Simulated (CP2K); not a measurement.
The system is IrRu.

```
Ir Ru
1.0
     2.72491    0.00000    0.00000
    -1.36246    2.35984    0.00000
     0.00000    0.00000    4.33070
Ir Ru
1 1
Direct
  0.00000 0.00000 0.50000
  0.66667 0.33333 0.00000
```

The cell comes from a database or a generator and needn't be the stable form of this composition.

```yaml
Program: CP2K 2026.2
Task: single point
Functional: PBEsol
Potentials_or_basis: POTENTIAL_UZH Ir GTH-PBE-q17, Ru GTH-PBE-q16; TZVP-MOLOPT-PBE-GTH basis
Density_cutoff: 6123 eV
k_mesh: 11 × 11 × 6
Occupations: fermi-dirac, width 0.05 eV
Spin: no spin polarisation
```

On this cell: pressure -4.8 GPa; largest force under 0.003 eV/Å; band gap on the k mesh none (metal or under the smearing width).

The same run follows on a disturbed copy (atoms moved at random, drawn with an rms of 0.05 Å):

```xyz
2
Lattice="2.7249 0.0000 0.0000 -1.3625 2.3598 0.0000 0.0000 0.0000 4.3307" Properties=species:S:1:pos:R:3 pbc="T T T"
Ir    0.0071   -0.0023    2.1344
Ru    1.3331    0.7414   -0.0248
```

Task: What does the disturbed cell give?

Result: The energy (extrapolated to zero smearing) moves by +5.9 meV/atom; pressure -4.7 GPa; largest force 0.417 eV/Å; band gap on the k mesh none (metal or under the smearing width).

Forces on the atoms (eV/Å):
```
Ir  -0.258 -0.319  0.075
Ru   0.258  0.318 -0.076
```

Stress tensor (GPa, compression positive):
```
-3.92  0.50 -0.05
 0.50 -4.96 -0.06
-0.05 -0.06 -5.11
```

Caveats: the potentials were made for another functional, which shifts forces and pressure; the basis of atomic orbitals isn't converged, which shifts pressures, moduli and gaps.

Time and hardware: of two timed runs behind this (PBEsol single point; inputs of 2 atoms), the shorter took 2.5 min of wall time and the longer 3.1 min, on one thread of Arm Neoverse V2. Launch command: `OMP_NUM_THREADS=1 cp2k.psmp -i irru_scf.inp -o irru_scf.out`. The hosts were shared with other jobs.
